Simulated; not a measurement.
**CaZn2Sb2: relaxing cell and atoms, phonons and elastic constants**

The task, for CaZn2Sb2: 4 runs in a chain (relaxing cell and atoms, phonons and elastic constants).

Program: an electronic-structure code. Level of theory: DFT r2SCAN, scalar-relativistic, plane waves, PAW. These are calculated values, not measurements.

**Measured values to compare with.**

“Properties of single crystalline AZn2Sb2 (A=Ca,Eu,Yb)”, 2012, arxiv:1202.4004 reports, for a bulk crystal of CaZn2Sb2: debye temperature 234 K; lattice constant a 4.4344 ± 0.0004 Å at 173 K; lattice constant c 7.449 ± 0.001 Å at 173 K.

How close the calculation comes is told below.

## Step 1: The structure to begin with

The structure is trigonal, space group P-3m1 (No. 164). Conventional cell: a = 4.440 Å, b = 4.440 Å, c = 7.463 Å, α = 90.00°, β = 90.00°, γ = 120.00°. Ca (site symmetry -3m) is surrounded by 6 Sb at 3.21 Å. Zn (site symmetry 3m) has 4 Sb at 2.69 to 2.79 Å as nearest neighbours. Sb (site symmetry 3m) is surrounded by 4 Zn at 2.69 to 2.79 Å.

Coordinates:

```
CELL_PARAMETERS angstrom
4.44048 0.00000 0.00000
-2.22024 3.84557 0.00000
0.00000 0.00000 7.46316
ATOMIC_POSITIONS crystal
Ca 0.00000 0.00000 0.00000
Zn 0.33333 0.66667 0.63216
Zn 0.66667 0.33333 0.36784
Sb 0.33333 0.66667 0.25892
Sb 0.66667 0.33333 0.74108
```

## Step 2: Relaxing cell and atoms: CaZn2Sb2, no spin

Input file input.yaml:

```yaml
crystal:
  lattice:
    - [4.440484, 0.0, 0.0]
    - [-2.220242, 3.845572, 0.0]
    - [0.0, 0.0, 7.463164]
  atoms:
    - { symbol: Ca, position: [0.0, 0.0, 0.0] }
    - { symbol: Zn, position: [0.333333, 0.666667, 0.632163] }
    - { symbol: Zn, position: [0.666667, 0.333333, 0.367837] }
    - { symbol: Sb, position: [0.333333, 0.666667, 0.258918] }
    - { symbol: Sb, position: [0.666667, 0.333333, 0.741082] }
scf:
  occupations: { method: fermi_dirac, width: 0.05 }
output:
  forces: true
  stress: true
  eigenvalues: true
  write_density: true
  write_potential: true
  elf: true
  volumetric_format: npy
hamiltonian:
  xc: r2scan
relax:
  f_tol: 0.0005
  max_steps: 60
  cell: { stress_tol: 0.01 }
kpoints:
  mp_grid: { grid: [12, 12, 6] }
```

Command:

```bash
dft run input.yaml --threads 8 --pin off --max-ram 16384MiB --backend cpu --events-out ev --progress --plain --runs-dir out
```

The log of the run:

```text
Warning: the atoms were moved onto the symmetric positions of the space group found under crystal.symmetry.tolerance 1.0e-5 (fractional; no operation is sought that the atoms, as they stand in a round, miss by more than twice it, and no atom is moved by as much as it), and the run uses the moved positions. Before a round's move an operation carried an atom to 4.44e-6 Å from where it should land, the largest such distance. Atom 1 (counting from 0) moved farthest, by 2.56e-6 Å; the longest move in fractions of the cell, of whichever atom, is 0.04 of the tolerance, in 1 round. To run the atoms as typed, lower crystal.symmetry.tolerance until the operations that they miss are no longer found, or set crystal.symmetry.detect: false (a key that needs symmetry detection or time reversal refuses this as the deck is read). The positions used, in the order of the run's atom list: position: [0.0, 0.0, 0.0]; position: [0.3333333333333333, 0.6666666666666666, 0.632163]; position: [0.6666666666666666, 0.3333333333333333, 0.367837]; position: [0.3333333333333333, 0.6666666666666666, 0.258918]; position: [0.6666666666666666, 0.3333333333333333, 0.741082]; The lattice was moved too: crystal.lattice keeps the space group found at crystal.symmetry.tolerance 1.0e-5 only nearly: the operation that it misses by the most changes a squared length by the fraction 2.29e-8. The run uses the lattice that is a stretch of the typed one, with no rotation, onto the one that keeps every operation to a double's rounding (on a very oblique basis the stretch itself rounds by more); the deck's lattice vector that moved farthest moved by 2.94e-8 Å. To run the lattice as typed, set crystal.symmetry.tolerance under 2.29e-8, the least fraction by which an operation that the lattice misses changes a squared length (the same key also sets how far an atom may lie from its image, so lowering it can lose operations that the atoms keep only within it), or set crystal.symmetry.detect: false, as for the atoms. crystal.lattice made exact, in Å and degrees: [[4.440484029388087, 0.0, 0.0], [-2.2202420146940436, 3.84557197454917, 0.0], [0.0, 0.0, 7.463164]]. Pasted over the deck's crystal.lattice, beside positions in fractional coordinates, it runs the same cell (given as lengths and angles, that cell in the form's own orientation, a rigid turn of the misfit's size from the one run here, for which a checkpoint.post_process_only pass over this run's state can be refused: where this run relaxes nothing, give such a pass this deck's own crystal.lattice, as typed; behind a relaxation, as crystal.lattice, the state's own cell, identity.cell in its checkpoint.json), and a matrix so pasted ends this notice, except on a very skew basis of the lattice, where the rounding of the pasted numbers themselves can read as a misfit: the cell is then moved again, and that move is told again. The lattice as run is in this notice's lattice.as_run_ang field (Run.prep()["deck_notices"] in Python, the deck_notice line of an events file, deck_notices of dft run --dry-run=json, or deck_notices in record.json in the deck's checkpoint.write directory).
Warning: RAYON_NUM_THREADS=8 ignored (pool sized by the plan → 8); use --threads N
Engine: dft, aarch64-unknown-linux-gnu
Pseudopotentials: kind: paw
Pseudopotential: Ca, paw, valence charge 10, recommended cutoff 500 eV (meta_gga), Ca.paw
Pseudopotential: Zn, paw, valence charge 12, recommended cutoff 500 eV (meta_gga), Zn.paw
Pseudopotential: Sb, paw, valence charge 15, recommended cutoff 500 eV (meta_gga), Sb.paw
Functional definition: r2SCAN
  parameter k0 = 0.174
  parameter k1 = 0.065
  parameter a1 = 4.9479
  exchange = r2scan_x(k0 = k0, k1 = k1, a1 = a1)
  correlation = r2scan_c
Crystal: 5 atoms, lattice volume = 127.442 Å³
Basis set: ecut = 500 eV, 3213 PW (Γ), exchange–correlation on 144×144×240 points (64 copies of the dense FFT grid, shifted against one another)
Bands: 39, of which v1, the nominal top of the filled ones, is band 32 counted from 1 (31 counted from 0)
Symmetry: 12 space group operations
Space group: P-3m1 (ITA 164), of the structure as read, at distance tolerance 5.0e-5 Å
k-points: 100 of 864
Non-local potential: Ca, projectors of the file, l = 0: 3, l = 1: 2, l = 2: 2
Non-local potential: Zn, projectors of the file, l = 0: 2, l = 1: 2, l = 2: 3, l = 3: 1
Non-local potential: Sb, projectors of the file, l = 0: 2, l = 1: 2, l = 2: 2, l = 3: 2
PAW form: soft (Blöchl's): semilocal exchange-correlation on the pseudo side does not see the compensation charge
PAW frozen core: Ca, regenerated for the run's functional (the file was generated under x = pbe(κ = 0.804, μ = 0.2195149727645171), c = pbe(β = 0.06672455060314922))
PAW frozen core: Zn, regenerated for the run's functional (the file was generated under x = pbe(κ = 0.804, μ = 0.2195149727645171), c = pbe(β = 0.06672455060314922))
PAW frozen core: Sb, regenerated for the run's functional (the file was generated under x = pbe(κ = 0.804, μ = 0.2195149727645171), c = pbe(β = 0.06672455060314922))
PAW one-centre angular grid: Ca, 302 points (default); XC on 160 Gauss nodes
PAW one-centre angular grid: Zn, 590 points (default); XC on 261 of its mesh's 2673 points in the sphere
PAW one-centre angular grid: Sb, 590 points (default); XC on 160 Gauss nodes
Initial density: superposition of atomic densities (neutral atoms: chi_scale 0, normalization atom), corrected by the library's trained network
Initial wavefunctions: pseudopotential atomic-orbital guess
Functional: x = r2scan, c = r2scan; τ floored in thin density (d = 2e-4 eV/Å³)
SCF iter   1: F=—  HF=-21474.065933 eV  |F-HF|=—  |Δ(HF+E_count)|=         —  Δρ=1.25e-2  dr2=1.21e-1  dr2_τ=9.16e-3  ethr=1.77e-3  ⟨swp⟩=9.9  Hψ=20501  notcnv=0  defer=6
preconditioner: auto → Kerker (q_TF=auto, 2.432 Å⁻¹)  [metal: Δε(μ)=0.073 eV  Ē_g=9.638 eV  σ=0.050 eV  W_gap=0.35  n_scr=34 (ndim 8)  ℏωp=19.7 eV  f_vac=0.027  D(μ)=0.08/eV (n_scr^D=0)]
SCF iter   2: F=—  HF=-21474.107026 eV  |F-HF|=—  |Δ(HF+E_count)|=   4.11e-2  Δρ=2.94e-3  dr2=1.95e-2  dr2_τ=4.26e-4  ethr=1.89e-4  ⟨swp⟩=2.5  Hψ=7082  notcnv=0  defer=164
preconditioner: auto → Resta (q_TF=auto, 2.432 Å⁻¹)  ε∞=5.4  [insulator: Δε(μ)=0.135 eV  Ē_g=9.396 eV  σ=0.050 eV  W_gap=0.59  n_scr=34 (ndim 8)  ℏωp=19.7 eV  f_vac=0.027  D(μ)=0.05/eV (n_scr^D=0)  ε∞_Penn≈5.4]
SCF iter   3: F=—  HF=-21474.101522 eV  |F-HF|=—  |Δ(HF+E_count)|=   5.50e-3  Δρ=2.90e-3  dr2=9.71e-3  dr2_τ=9.40e-5  ethr=3.05e-5  ⟨swp⟩=2.0  Hψ=5880  notcnv=0  defer=164
SCF iter   4: F=—  HF=-21474.100061 eV  |F-HF|=—  |Δ(HF+E_count)|=   1.46e-3  Δρ=5.36e-4  dr2=4.04e-4  dr2_τ=2.40e-5  ethr=1.52e-5  ⟨swp⟩=2.1  Hψ=6382  notcnv=0  defer=164
SCF iter   5: F=—  HF=-21474.100261 eV  |F-HF|=—  |Δ(HF+E_count)|=   2.00e-4  Δρ=1.62e-4  dr2=6.20e-5  dr2_τ=1.09e-6  ethr=6.32e-7  ⟨swp⟩=2.0  Hψ=5747  notcnv=0  defer=164
SCF iter   6: F=—  HF=-21474.100239 eV  |F-HF|=—  |Δ(HF+E_count)|=   2.17e-5  Δρ=4.06e-5  dr2=2.26e-6  dr2_τ=1.30e-7  ethr=9.68e-8  ⟨swp⟩=2.0  Hψ=6006  notcnv=0  defer=164
SCF iter   7: F=—  HF=-21474.100241 eV  |F-HF|=—  |Δ(HF+E_count)|=   1.42e-6  Δρ=1.86e-5  dr2=4.98e-7  dr2_τ=1.44e-8  ethr=3.54e-9  ⟨swp⟩=2.0  Hψ=6838  notcnv=0  defer=164
SCF iter   8: F=-21474.100241 eV  HF=-21474.100241 eV  |F-HF|=5.97e-9  |Δ(HF+E_count)|=   1.84e-7  Δρ=4.49e-6  dr2=4.24e-8  dr2_τ=1.84e-9  ethr=1.56e-10  ⟨swp⟩=13.2  Hψ=29835  notcnv=0
SCF 1 converged in 8 iterations: F = -21474.100241 eV  dr2 = 4.24e-8
relax step   1: F+E_penalty+E_count = -21474.10024101 eV  Δ(F+E_penalty+E_count) = +0.000e0 eV  max|allowed force component| = 6.193e-4 eV/Å  Δτ_max = 0.0000 Å  P = +0.009 GPa  Ω = 127.442 Å³  (8 SCF iters, dr2 threshold 1.00e-7 eV, accepted)
Crystal: 5 atoms, lattice volume = 127.475 Å³
Initial density: handed on by an earlier stage of this run
Initial wavefunctions: those handed on with the density
iter 1 solved again at ethr=8.14e-10 eV; its pass at ethr=3.10e-3 eV (dr2=5.21e-7 eV) is discarded
SCF iter   1: F=—  HF=-21474.100232 eV  |F-HF|=—  |Δ(HF+E_count)|=         —  Δρ=2.33e-5  dr2=6.49e-7  dr2_τ=3.76e-6  ethr=8.14e-10  ⟨swp⟩=3.0  Hψ=19964  notcnv=0
preconditioner: auto → Resta (q_TF=auto, 2.432 Å⁻¹)  ε∞=5.5  [insulator: Δε(μ)=0.132 eV  Ē_g=9.343 eV  σ=0.050 eV  W_gap=0.58  n_scr=34 (ndim 8)  ℏωp=19.7 eV  f_vac=0.025  D(μ)=0.05/eV (n_scr^D=0)  ε∞_Penn≈5.5]
SCF iter   2: F=—  HF=-21474.100239 eV  |F-HF|=—  |Δ(HF+E_count)|=   6.30e-6  Δρ=1.44e-5  dr2=3.79e-7  dr2_τ=3.97e-9  ethr=8.14e-10  ⟨swp⟩=2.0  Hψ=7123  notcnv=0
SCF iter   3: F=—  HF=-21474.100239 eV  |F-HF|=—  |Δ(HF+E_count)|=   7.49e-9  Δρ=7.00e-6  dr2=6.84e-8  dr2_τ=1.40e-9  ethr=5.92e-10  ⟨swp⟩=3.0  Hψ=5718  notcnv=0
SCF iter   4: F=—  HF=-21474.100239 eV  |F-HF|=—  |Δ(HF+E_count)|=   2.13e-8  Δρ=3.84e-6  dr2=1.46e-8  dr2_τ=3.94e-10  ethr=1.07e-10  ⟨swp⟩=2.0  Hψ=5702  notcnv=0
SCF iter   5: F=—  HF=-21474.100239 eV  |F-HF|=—  |Δ(HF+E_count)|=   4.03e-9  Δρ=1.27e-6  dr2=1.82e-9  dr2_τ=3.51e-11  ethr=2.28e-11  ⟨swp⟩=2.0  Hψ=5657  notcnv=0
SCF iter   6: F=-21474.100239 eV  HF=-21474.100239 eV  |F-HF|=7.28e-12  |Δ(HF+E_count)|=  3.93e-10  Δρ=4.37e-7  dr2=3.81e-10  dr2_τ=5.12e-12  ethr=1.10e-12  ⟨swp⟩=7.0  Hψ=20594  notcnv=0
SCF 2 converged in 6 iterations: F = -21474.100239 eV  dr2 = 3.81e-10
relax step   2: F+E_penalty+E_count = -21474.10023879 eV  Δ(F+E_penalty+E_count) = +2.219e-6 eV  max|allowed force component| = 7.107e-4 eV/Å  Δτ_max = 0.0002 Å  P = -0.005 GPa  Ω = 127.475 Å³  energy of the carried Pulay correction = -4.199e-6 eV  (6 SCF iters, dr2 threshold 7.05e-10 eV, accepted)
Crystal: 5 atoms, lattice volume = 127.464 Å³
iter 1 solved again at ethr=1.02e-10 eV; its pass at ethr=3.10e-3 eV (dr2=6.51e-8 eV) is discarded
SCF iter   1: F=—  HF=-21474.100240 eV  |F-HF|=—  |Δ(HF+E_count)|=         —  Δρ=7.02e-6  dr2=7.02e-8  dr2_τ=6.55e-7  ethr=1.02e-10  ⟨swp⟩=3.0  Hψ=19749  notcnv=0
SCF iter   2: F=—  HF=-21474.100241 eV  |F-HF|=—  |Δ(HF+E_count)|=   7.67e-7  Δρ=5.04e-6  dr2=5.67e-8  dr2_τ=5.10e-10  ethr=1.02e-10  ⟨swp⟩=2.5  Hψ=7444  notcnv=0
SCF iter   3: F=—  HF=-21474.100241 eV  |F-HF|=—  |Δ(HF+E_count)|=   5.69e-9  Δρ=2.13e-6  dr2=6.61e-9  dr2_τ=2.27e-10  ethr=8.86e-11  ⟨swp⟩=2.0  Hψ=4328  notcnv=0
SCF iter   4: F=—  HF=-21474.100241 eV  |F-HF|=—  |Δ(HF+E_count)|=   1.30e-9  Δρ=1.05e-6  dr2=9.17e-10  dr2_τ=1.93e-11  ethr=1.03e-11  ⟨swp⟩=2.0  Hψ=5629  notcnv=0
SCF iter   5: F=—  HF=-21474.100241 eV  |F-HF|=—  |Δ(HF+E_count)|=  1.24e-10  Δρ=5.27e-7  dr2=4.60e-10  dr2_τ=4.92e-12  ethr=1.43e-12  ⟨swp⟩=2.0  Hψ=5686  notcnv=0
SCF iter   6: F=-21474.100241 eV  HF=-21474.100241 eV  |F-HF|=0.00e0  |Δ(HF+E_count)|=  8.00e-11  Δρ=1.18e-7  dr2=2.44e-11  dr2_τ=4.51e-13  ethr=1.00e-12  ⟨swp⟩=5.0  Hψ=20760  notcnv=0
SCF 3 converged in 6 iterations: F = -21474.100241 eV  dr2 = 2.44e-11
relax step   3: F+E_penalty+E_count = -21474.10024063 eV  Δ(F+E_penalty+E_count) = -1.836e-6 eV  max|allowed force component| = 1.439e-4 eV/Å  Δτ_max = 0.0001 Å  P = -0.000 GPa  Ω = 127.464 Å³  energy of the carried Pulay correction = -2.705e-6 eV  (6 SCF iters, dr2 threshold 3.16e-11 eV, accepted)
Initial wavefunctions: pseudopotential atomic-orbital guess (no wavefunctions were taken with the density)
iter 1 solved again at ethr=1.18e-7 eV; its pass at ethr=3.10e-3 eV (dr2=7.56e-5 eV) is discarded
SCF iter   1: F=—  HF=-21474.100282 eV  |F-HF|=—  |Δ(HF+E_count)|=         —  Δρ=5.94e-7  dr2=2.87e-10  dr2_τ=8.78e-11  ethr=1.18e-7  ⟨swp⟩=3.7  Hψ=31124  notcnv=0
eigensolver tolerance schedule: the retry pair's looser diagonalisation over-reported the residual by 263336.78 of it (diagonalisation noise at an unbounded share of the residual, at the tolerance the schedule requests for it); recorded, not acted on — ethr = c·dr2/N_el stays at c = 1.0e-1
SCF iter   2: F=—  HF=-21474.100244 eV  |F-HF|=—  |Δ(HF+E_count)|=   3.84e-5  Δρ=2.77e-7  dr2=5.62e-11  dr2_τ=1.44e-11  ethr=1.00e-12  ⟨swp⟩=3.9  Hψ=11472  notcnv=0
SCF iter   3: F=—  HF=-21474.100244 eV  |F-HF|=—  |Δ(HF+E_count)|=  2.55e-11  Δρ=1.58e-7  dr2=1.88e-11  dr2_τ=1.43e-12  ethr=1.00e-12  ⟨swp⟩=1.0  Hψ=3900  notcnv=0
SCF iter   4: F=—  HF=-21474.100244 eV  |F-HF|=—  |Δ(HF+E_count)|=  7.28e-12  Δρ=3.28e-8  dr2=1.43e-12  dr2_τ=4.71e-14  ethr=1.00e-12  ⟨swp⟩=6.4  Hψ=20745  notcnv=0
SCF iter   5: F=-21474.100244 eV  HF=-21474.100244 eV  |F-HF|=1.46e-11  |Δ(HF+E_count)|=    0.00e0  Δρ=2.22e-8  dr2=4.82e-13  dr2_τ=8.92e-15  ethr=1.00e-12  ⟨swp⟩=5.0  Hψ=14002  notcnv=0
SCF 4 converged in 5 iterations: F = -21474.100244 eV  dr2 = 4.82e-13
relax step   4: F+E_penalty+E_count = -21474.10024409 eV  Δ(F+E_penalty+E_count) = -3.463e-6 eV  max|allowed force component| = 1.438e-4 eV/Å  Δτ_max = 0.0000 Å  P = -0.000 GPa  Ω = 127.464 Å³  stress off target by 1.33e-3 GPa  SCF on the basis re-selected at this cell (its energy is not comparable with the rows above)  (5 SCF iters)
basis re-selected at this cell: Δ(F+E_penalty+E_count) = -3.463e-6 eV, ΔP = +0.000 GPa vs the last step (what re-selecting the basis moved, of the pressure what is left beyond the Pulay correction that the steps carried, after the strain that the cell walked since its last selection, with what the two solves' SCF thresholds leave and, on support functions, any second-order correction that the steps lacked; it is no measure of the basis error at this ecutwfc). This SCF's stress stands 1.33e-3 GPa from its target on what of the cell is left free (relax.cell.stress_tol is 1.00e-2 GPa) and its largest allowed force component is 1.44e-4 eV/Å (relax.f_tol is 5.00e-4 eV/Å): within both
SCF converged after 5 iterations
Free energy (F): -21474.100244 eV
Harris-Foulkes:  -21474.100244 eV  (|F-HF|=1.46e-11)
Internal energy: -21474.099754 eV  (E = F + TS)
E sigma→0 (E₀):  -21474.099999 eV
Entropy (-TS):   -0.000490 eV (-0.098 meV/atom)
Fermi energy:    8.923339 eV
--- Per-component energies (eV) ---
  E_band       = -482.988015
  E_kinetic    = 953.151659
  E_local      = -7895.683159  (includes V_loc(G=0)·N_el)
  E_nonlocal   = 2025.199457
  E_hartree    = 3404.733657
  E_xc         = -639.535465
  E_vxc        = -506.845509  (∫ρ·V_xc dr)
  E_paw        = -13769.620658  (= ΣΔE_a)
  E_vpaw       = -1899.645555  (= ΣTr[D̂ρ^β])
  E_aug_tail   = -0.000110  (compensation charges beyond the density's cutoff)
  E_vtau       = 31.367871  (kinetic-family band-sum trace: ∫τ·v_τ [+ j·A + Jᵃ·Aᵃ] dr)
  E_ewald      = -5552.771305
  E_core_change = 0.426171  (= ΣΔE_core)
  E_smearing   = -0.000490  (= −TS)
  E_closure    = -0.000000  (closes the sum)
  Σ components = -21474.100244   (vs F -21474.100244, Δ=0.00e0)
--- Forces (eV/Å), atoms counted from 1 ---
  atom   1  Ca     0.00000000     0.00000000     0.00000000
  atom   2  Zn     0.00000000     0.00000000    -0.00014383
  atom   3  Zn    -0.00000000    -0.00000000     0.00014383
  atom   4  Sb     0.00000000     0.00000000     0.00003548
  atom   5  Sb    -0.00000000    -0.00000000    -0.00003548
  max |Σ_I F_I| component: 1.85e-17 eV/Å
--- Stress (GPa, compression-positive) ---
        0.000155       0.000000      -0.000000
        0.000000       0.000155       0.000000
       -0.000000       0.000000      -0.001325
  P = ⅓ Tr σ = -0.0003 GPa (-0.003 kbar)
--- Band table (eV; the first three rows and the last of 100) ---
  k-point 0: bands = ["-34.6541", "-20.5199", "-20.5199", "-20.5196", "-20.5196", "-20.4963", "-20.4956", "-20.4874", "-20.4874", "-20.4859", "-20.4859", "-14.8126", "-14.7649", "-14.7649", "-2.6170", "-1.4404", "0.8560", "0.8560", "0.9032", "0.9032", "1.0340", "1.0340", "1.1053", "1.1409", "1.1904", "1.1904", "3.4176", "7.4176", "7.4176", "8.7687", "8.8616", "8.8616", "8.9940", "10.5397", "10.8880", "11.1492", "11.1492", "11.8728", "11.8728"]
  k-point 1: bands = ["-34.6541", "-20.5204", "-20.5204", "-20.5191", "-20.5191", "-20.4963", "-20.4957", "-20.4873", "-20.4873", "-20.4860", "-20.4860", "-14.8126", "-14.7649", "-14.7649", "-2.5694", "-1.5194", "0.8550", "0.8550", "0.9036", "0.9036", "1.0347", "1.0347", "1.0757", "1.1182", "1.1900", "1.1900", "3.6762", "7.4835", "7.4835", "8.0888", "8.7025", "8.7025", "9.0109", "10.8437", "11.1983", "11.2190", "11.2190", "11.9049", "11.9049"]
  k-point 2: bands = ["-34.6541", "-20.5208", "-20.5208", "-20.5187", "-20.5187", "-20.4961", "-20.4958", "-20.4870", "-20.4870", "-20.4863", "-20.4863", "-14.8126", "-14.7649", "-14.7649", "-2.4477", "-1.7025", "0.8531", "0.8531", "0.9045", "0.9045", "0.9977", "1.0362", "1.0362", "1.1136", "1.1892", "1.1892", "4.2937", "7.0308", "7.6747", "7.6747", "8.3544", "8.3544", "9.0649", "10.7442", "11.2158", "11.2158", "11.9797", "12.2609", "12.2609"]
  k-point 99: bands = ["-34.6523", "-20.5195", "-20.5187", "-20.5187", "-20.5167", "-20.4936", "-20.4936", "-20.4870", "-20.4866", "-20.4866", "-20.4859", "-14.7998", "-14.7908", "-14.7908", "-1.1353", "-1.1353", "0.9472", "0.9811", "0.9811", "0.9863", "1.0001", "1.0568", "1.0568", "1.1383", "1.4034", "1.4034", "3.3691", "3.3691", "4.8748", "5.6361", "6.9339", "6.9339", "10.3886", "10.3886", "12.1041", "12.6941", "12.6941", "12.8448", "13.5165"]
--- Relaxed structure (3 steps of the walk, 3 accepted, 1 SCFs on fresh bases) ---
  F+E_penalty+E_count = -21474.10024409 eV   max|allowed force component| = 1.438e-4 eV/Å   (the final SCF, on the basis selected at the relaxed cell)
  cell:  # Å, volume = 127.4635 Å³
    - [4.441150935151018, 9.06354534956196e-33, 8.408850628647644e-21]
    - [-2.220575467575509, 3.846149531881798, -4.2044253143255885e-21]
    - [1.4132835717409127e-20, -2.284978109960896e-33, 7.462153367769848]
  atoms:
    - { symbol: Ca, position: [-8.371479687496527e-35, -1.7163434873302209e-35, -7.263689853830792e-22] }
    - { symbol: Zn, position: [0.3333333333333333, 0.6666666666666666, 0.6321799349178071] }
    - { symbol: Zn, position: [0.6666666666666666, 0.3333333333333333, 0.3678200650821931] }
    - { symbol: Sb, position: [0.3333333333333333, 0.6666666666666666, 0.2589232895091569] }
    - { symbol: Sb, position: [0.6666666666666666, 0.3333333333333333, 0.7410767104908432] }
```

It took 71 s on 8 threads of Arm Neoverse N1, shared host; peak memory 1.3 GiB.

Relaxation path:

| step | E - E(step 1) (eV/cell) | largest force component (eV/Å) | pressure (GPa) | volume (Å³) |
| --- | --- | --- | --- | --- |
| 1 | 0.0000 | 0.0006 | 0.01 | 127.44 |
| 2 | 0.0000 | 0.0007 | 0.00 | 127.48 |
| 3 | 0.0000 | 0.0001 | 0.00 | 127.46 |
| 4 | 0.0000 | 0.0001 | 0.00 | 127.46 |

Step 1 is the start. Step 4 repeats the geometry before it on a plane-wave basis chosen anew for that cell, so its energy need not be comparable with the rows above.

|  | before | after | change |
| --- | --- | --- | --- |
| a (Å) | 4.440 | 4.441 | 0.0 % |
| b (Å) | 4.440 | 4.441 | 0.0 % |
| c (Å) | 7.463 | 7.462 | 0.0 % |
| volume (Å³/atom) | 25.49 | 25.49 | 0.0 % |
| shortest distance (Å) | 2.689 | 2.690 | 0.0 % |
| space group (0.01 Å) | P-3m1 | P-3m1 | same |

The run keeps the 12 symmetry operations of the start, so it could not have lowered the symmetry.

[end of part 1 of 4]
